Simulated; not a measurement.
# C₂H₁₁InSSi₂: a spread of methods and bases, part 2 of 2

Gaussian basis; the settings change from run to run. Earlier steps stand in the parts before.

### Step 7. SPW92/def2-mTZVP

This run has charge +1, multiplicity 2, high accuracy.

Input file in.yaml:

```yaml
crystal:
  periodic: [false, false, false]
  atoms:
    - {symbol: C, position_ang: [0.587834, -2.028042, -0.096052]}
    - {symbol: S, position_ang: [1.400443, -0.679093, 0.809141]}
    - {symbol: Si, position_ang: [0.406321, 1.079095, -0.063247]}
    - {symbol: Si, position_ang: [0.530197, 0.907475, -2.397491]}
    - {symbol: C, position_ang: [-1.248199, 1.136343, 0.741342]}
    - {symbol: In, position_ang: [-0.770859, -0.101049, 2.521013]}
    - {symbol: H, position_ang: [1.014380, -2.112949, -1.094683]}
    - {symbol: H, position_ang: [-0.489525, -1.876666, -0.160619]}
    - {symbol: H, position_ang: [0.778279, -2.945733, 0.458817]}
    - {symbol: H, position_ang: [1.293659, 2.169803, 0.425248]}
    - {symbol: H, position_ang: [-0.328473, -0.214658, -2.868014]}
    - {symbol: H, position_ang: [1.925467, 0.654924, -2.848507]}
    - {symbol: H, position_ang: [0.035070, 2.164232, -3.022006]}
    - {symbol: H, position_ang: [-1.545221, 2.153829, 1.001271]}
    - {symbol: H, position_ang: [-2.040695, 0.666400, 0.157236]}
    - {symbol: H, position_ang: [-0.061843, 0.698747, 3.871139]}
    - {symbol: H, position_ang: [-1.486848, -1.672650, 2.565401]}
basis:
  gaussian: {orbitals: def2-mTZVP}
total_charge: 1
magnetization: {spin_polarized: true, initial_magnetization: 1}
hamiltonian: {xc: {name: SPW92}}
accuracy: high
output: {forces: true}
```

Run with:

```bash
dft run in.yaml --threads 2 --pin off --events-out ev --progress --plain --max-ram 22528MiB --backend cpu
```

What it wrote:

```text
Functional definition: SPW92
  name "SPW92"
  cite "Dirac, Proc. Camb. Phil. Soc. 26, 376 (1930) doi:10.1017/S0305004100016108"
  cite "Slater, Phys. Rev. 81, 385 (1951) doi:10.1103/PhysRev.81.385"
  cite "Perdew & Wang, Phys. Rev. B 45, 13244 (1992) doi:10.1103/PhysRevB.45.13244"
  exchange = slater_x
  correlation = pw_c
3783 factors; integrals over basis functions are off by at most 1.4e-8 eV
mean field evaluation 1: about -33850.2455 eV, gradient 7.7e1 eV
mean field evaluation 2: about -33667.8702 eV, gradient 1.4e2 eV
mean field evaluation 4: about -33873.5670 eV, gradient 2.8e1 eV
mean field evaluation 8: about -33879.3411 eV, gradient 5.6e0 eV
mean field evaluation 16: about -33879.5634 eV, gradient 1.1e-2 eV
mean field evaluation 32: about -33879.5634 eV, gradient 8.8e-8 eV
mean field evaluation 64: about -33878.7266 eV, gradient 2.5e0 eV
mean field -33879.56342190 eV, -1245.0509913620 hartree, gradient 9.1e-8 eV, S^2 0.751571; 8 other end points of the search recorded, 0 dependent functions left out
the calculation of the forces begins
reference -33879.56342844 eV, -1245.0509916021 hartree; 44, 43 occupied and 129, 130 virtual orbitals, 3783 factors
Total energy: -33879.56342844 eV, -1245.0509916021 hartree
Atom 0 at     0.587834    -2.028042    -0.096052 Å, force    -0.018418     0.249046     0.229046 eV/Å
Atom 1 at     1.400443    -0.679093     0.809141 Å, force     0.044476    -0.030219    -0.063890 eV/Å
Atom 2 at     0.406321     1.079095    -0.063247 Å, force     0.636526    -0.076958     0.916106 eV/Å
Atom 3 at     0.530197     0.907475    -2.397491 Å, force    -0.253047    -0.174638    -0.916596 eV/Å
Atom 4 at    -1.248199     1.136343     0.741342 Å, force    -0.256498     0.392817    -0.827947 eV/Å
Atom 5 at    -0.770859    -0.101049     2.521013 Å, force     0.503741    -0.488497     0.562630 eV/Å
Atom 6 at     1.014380    -2.112949    -1.094683 Å, force     0.185833    -0.072789    -0.291206 eV/Å
Atom 7 at    -0.489525    -1.876666    -0.160619 Å, force    -0.352849    -0.021253    -0.048431 eV/Å
Atom 8 at     0.778279    -2.945733     0.458817 Å, force     0.092648    -0.318964     0.109316 eV/Å
Atom 9 at     1.293659     2.169803     0.425248 Å, force     0.009020     0.096398     0.072517 eV/Å
Atom 10 at    -0.328473    -0.214658    -2.868014 Å, force    -0.120266    -0.154470     0.189855 eV/Å
Atom 11 at     1.925467     0.654924    -2.848507 Å, force     0.243203    -0.018875     0.319570 eV/Å
Atom 12 at     0.035070     2.164232    -3.022006 Å, force    -0.087102     0.218926     0.224304 eV/Å
Atom 13 at    -1.545221     2.153829     1.001271 Å, force    -0.176015     0.294187     0.141028 eV/Å
Atom 14 at    -2.040695     0.666400     0.157236 Å, force    -0.419804    -0.261632     0.095420 eV/Å
Atom 15 at    -0.061843     0.698747     3.871139 Å, force     0.066127     0.315782    -0.268361 eV/Å
Atom 16 at    -1.486848    -1.672650     2.565401 Å, force    -0.097576     0.051140    -0.443361 eV/Å
Dipole moment:    -0.134392     0.078142    -0.743526 e Å
```

It took 26 s on 2 threads of AMD EPYC 7R13, shared host.

Largest force 1.118 eV/Å, ⟨S²⟩ 0.752.

### Step 8. PBE0-DH/def2-TZVPD

in.yaml, as its differences from that of step 7:

```diff
@@ -21,7 +21,4 @@
 basis:
-  gaussian: {orbitals: def2-mTZVP}
-total_charge: 1
-magnetization: {spin_polarized: true, initial_magnetization: 1}
-hamiltonian: {xc: {name: SPW92}}
-accuracy: high
+  gaussian: {orbitals: def2-TZVPD}
+hamiltonian: {xc: {name: PBE0-DH}}
 output: {forces: true}
```

Run with:

```bash
dft run in.yaml --threads 2 --pin off --events-out ev --progress --plain --max-ram 22528MiB --backend cuda --devices 0, --max-vram 18GiB
```

What it wrote:

```text
Functional definition: PBE0-DH
  name "PBE0-DH"
  cite "Brémond & Adamo, J. Chem. Phys. 135, 024106 (2011) doi:10.1063/1.3604569"
  cite "Perdew, Burke & Ernzerhof, Phys. Rev. Lett. 77, 3865 (1996) doi:10.1103/PhysRevLett.77.3865"
  parameter a = 1/2
  parameter c = 1/8
  exchange = (1 - a)*pbe_x + a*exact_x
  correlation = (1 - c)*pbe_c + c*(mp2_os + mp2_ss)
2616 factors; integrals over basis functions are off by at most 9.6e-4 eV
mean field evaluation 1: about -33992.2142 eV, gradient 5.3e1 eV
mean field evaluation 2: about -33992.4722 eV, gradient 5.3e1 eV
mean field evaluation 4: about -33998.8266 eV, gradient 6.3e0 eV
mean field evaluation 8: about -33998.9312 eV, gradient 5.2e-1 eV
mean field evaluation 16: about -33998.9319 eV, gradient 1.8e-4 eV
mean field -33998.93192328 eV, -1249.4377028768 hartree, gradient 9.4e-6 eV, S^2 0.000000; 0 other end points of the search recorded, 0 dependent functions left out
21 core orbitals not correlated: weight in the atoms' cores, before any rotation towards them, 1.000 or more for the frozen orbitals, at most 0.000 for the correlated occupied ones
reference -33998.93196456 eV, -1249.4377043936 hartree; 23, 23 occupied and 317, 317 virtual orbitals, 2616 factors
second order -35.89879458 eV of doubles, -0.00000000 eV of singles
the calculation of the forces begins
Total energy: -34003.41931388 eV, -1249.6026114396 hartree
Atom 0 at     0.587834    -2.028042    -0.096052 Å, force     0.001850    -0.016470     0.001487 eV/Å
Atom 1 at     1.400443    -0.679093     0.809141 Å, force    -0.114366    -0.012589    -0.056709 eV/Å
Atom 2 at     0.406321     1.079095    -0.063247 Å, force     0.027078    -0.002118     0.056432 eV/Å
Atom 3 at     0.530197     0.907475    -2.397491 Å, force    -0.000172    -0.000291    -0.089657 eV/Å
Atom 4 at    -1.248199     1.136343     0.741342 Å, force     0.002204    -0.022445     0.049835 eV/Å
Atom 5 at    -0.770859    -0.101049     2.521013 Å, force     0.004250     0.025900    -0.063287 eV/Å
Atom 6 at     1.014380    -2.112949    -1.094683 Å, force    -0.040439     0.012997     0.103550 eV/Å
Atom 7 at    -0.489525    -1.876666    -0.160619 Å, force     0.105301    -0.007083     0.012148 eV/Å
Atom 8 at     0.778279    -2.945733     0.458817 Å, force    -0.016915     0.090724    -0.055973 eV/Å
Atom 9 at     1.293659     2.169803     0.425248 Å, force    -0.053431    -0.060846    -0.024957 eV/Å
Atom 10 at    -0.328473    -0.214658    -2.868014 Å, force     0.050270     0.064625     0.026519 eV/Å
Atom 11 at     1.925467     0.654924    -2.848507 Å, force    -0.082485     0.017767     0.029514 eV/Å
Atom 12 at     0.035070     2.164232    -3.022006 Å, force     0.031221    -0.074712     0.040576 eV/Å
Atom 13 at    -1.545221     2.153829     1.001271 Å, force     0.025057    -0.084988    -0.021541 eV/Å
Atom 14 at    -2.040695     0.666400     0.157236 Å, force     0.064275     0.036785     0.046953 eV/Å
Atom 15 at    -0.061843     0.698747     3.871139 Å, force    -0.034088    -0.038255    -0.057871 eV/Å
Atom 16 at    -1.486848    -1.672650     2.565401 Å, force     0.030388     0.071001     0.002982 eV/Å
Dipole moment:    -0.083199    -0.109237    -0.398172 e Å
```

It took 6 s on 1 × H100 (card shared with other runs) with 2 threads of AMD EPYC 7R13, shared host; peak host memory 2.5 GiB.

Largest force 0.128 eV/Å, dipole 2.02 D.

### Step 9. PBE-QIDH/def2-TZVPP

Options: charge -1, multiplicity 2.

in.yaml, as its differences from that of step 8:

```diff
@@ -21,4 +21,5 @@
 basis:
-  gaussian: {orbitals: def2-TZVPD}
-hamiltonian: {xc: {name: PBE0-DH}}
-output: {forces: true}
+  gaussian: {orbitals: def2-TZVPP}
+total_charge: -1
+magnetization: {spin_polarized: true, initial_magnetization: 1}
+hamiltonian: {xc: {name: PBE-QIDH}}
```

Launched as before.

What it wrote:

```text
Functional definition: PBE-QIDH
  name "PBE-QIDH"
  cite "Brémond, Sancho-García, Pérez-Jiménez & Adamo, J. Chem. Phys. 141, 031101 (2014) doi:10.1063/1.4890314"
  cite "Perdew, Burke & Ernzerhof, Phys. Rev. Lett. 77, 3865 (1996) doi:10.1103/PhysRevLett.77.3865"
  parameter a = 3^(-1/3)
  parameter c = 1/3
  exchange = (1 - a)*pbe_x + a*exact_x
  correlation = (1 - c)*pbe_c + c*(mp2_os + mp2_ss)
2419 factors; integrals over basis functions are off by at most 1.1e-3 eV
mean field evaluation 1: about -33977.6661 eV, gradient 2.7e1 eV
mean field evaluation 2: about -33977.6691 eV, gradient 2.7e1 eV
mean field evaluation 4: about -33981.9431 eV, gradient 3.3e0 eV
mean field evaluation 8: about -33982.0921 eV, gradient 3.8e-1 eV
mean field evaluation 16: about -33982.1165 eV, gradient 1.3e-2 eV
mean field evaluation 32: about -33982.1165 eV, gradient 6.3e-6 eV
mean field -33982.11647330 eV, -1248.8197464878 hartree, gradient 6.2e-6 eV, S^2 0.755989; 4 other end points of the search recorded, 0 dependent functions left out
21 core orbitals not correlated: weight in the atoms' cores, before any rotation towards them, 1.000 or more for the frozen orbitals, at most 0.000 for the correlated occupied ones
reference -33982.11649699 eV, -1248.8197473585 hartree; 24, 23 occupied and 347, 348 virtual orbitals, 2419 factors
second order -34.56380645 eV of doubles, -0.00000000 eV of singles
Total energy: -33993.63776581 eV, -1249.2431461781 hartree
```

It took 9 s on 1 × H100 (card shared with other runs) with 2 threads of AMD EPYC 7R13, shared host; peak host memory 1.9 GiB.

⟨S²⟩ 0.756.

### Step 10. All runs side by side

| level | charge | multiplicity | geometry | functions | energy (eV) | time |
| --- | --- | --- | --- | --- | --- | --- |
| SVWN5/STO-3G | 0 | 1 | shaken, point charge | 75 | -182933.061 | 1.9 s |
| r2SCAN/STO-3G | -1 | 2 | relaxed | 75 | -183207.179 | 30 s |
| B97/x2c-TZVPPall | 1 | 2 | shaken | 402 | -188914.501 | 14 s |
| rPW86-PBE/def2-TZVPP | 0 | 1 | relaxed, point charge | 392 | -34058.317 | 6.5 s |
| wB97/def2-TZVPD | 1 | 2 | relaxed | 361 | -34011.321 | 9 s |
| SPW92/def2-mTZVP | 1 | 2 | relaxed | 173 | -33879.563 | 26 s |
| PBE0-DH/def2-TZVPD | 0 | 1 | relaxed | 361 | -34003.419 | 6 s |
| PBE-QIDH/def2-TZVPP | -1 | 2 | relaxed | 392 | -33993.638 | 9 s |

### Step 11. What came out

This closing draws on all 2 parts.

```
quantity                value
    runs                    8
quickest  SVWN5/STO-3G, 1.9 s
 slowest  r2SCAN/STO-3G, 30 s
```

**Reading.** The runs differ in state or geometry as well as level, so their energies can't be set against each other. Run time spans a factor of 16, from SVWN5/STO-3G to r2SCAN/STO-3G. The jobs differ in tasks and options as well as level. At the PBE0-D4/def2-TZVP geometry and in the same state, runs without warnings or point charges leave forces up to 0.13 eV/Å (PBE0-DH/def2-TZVPD).
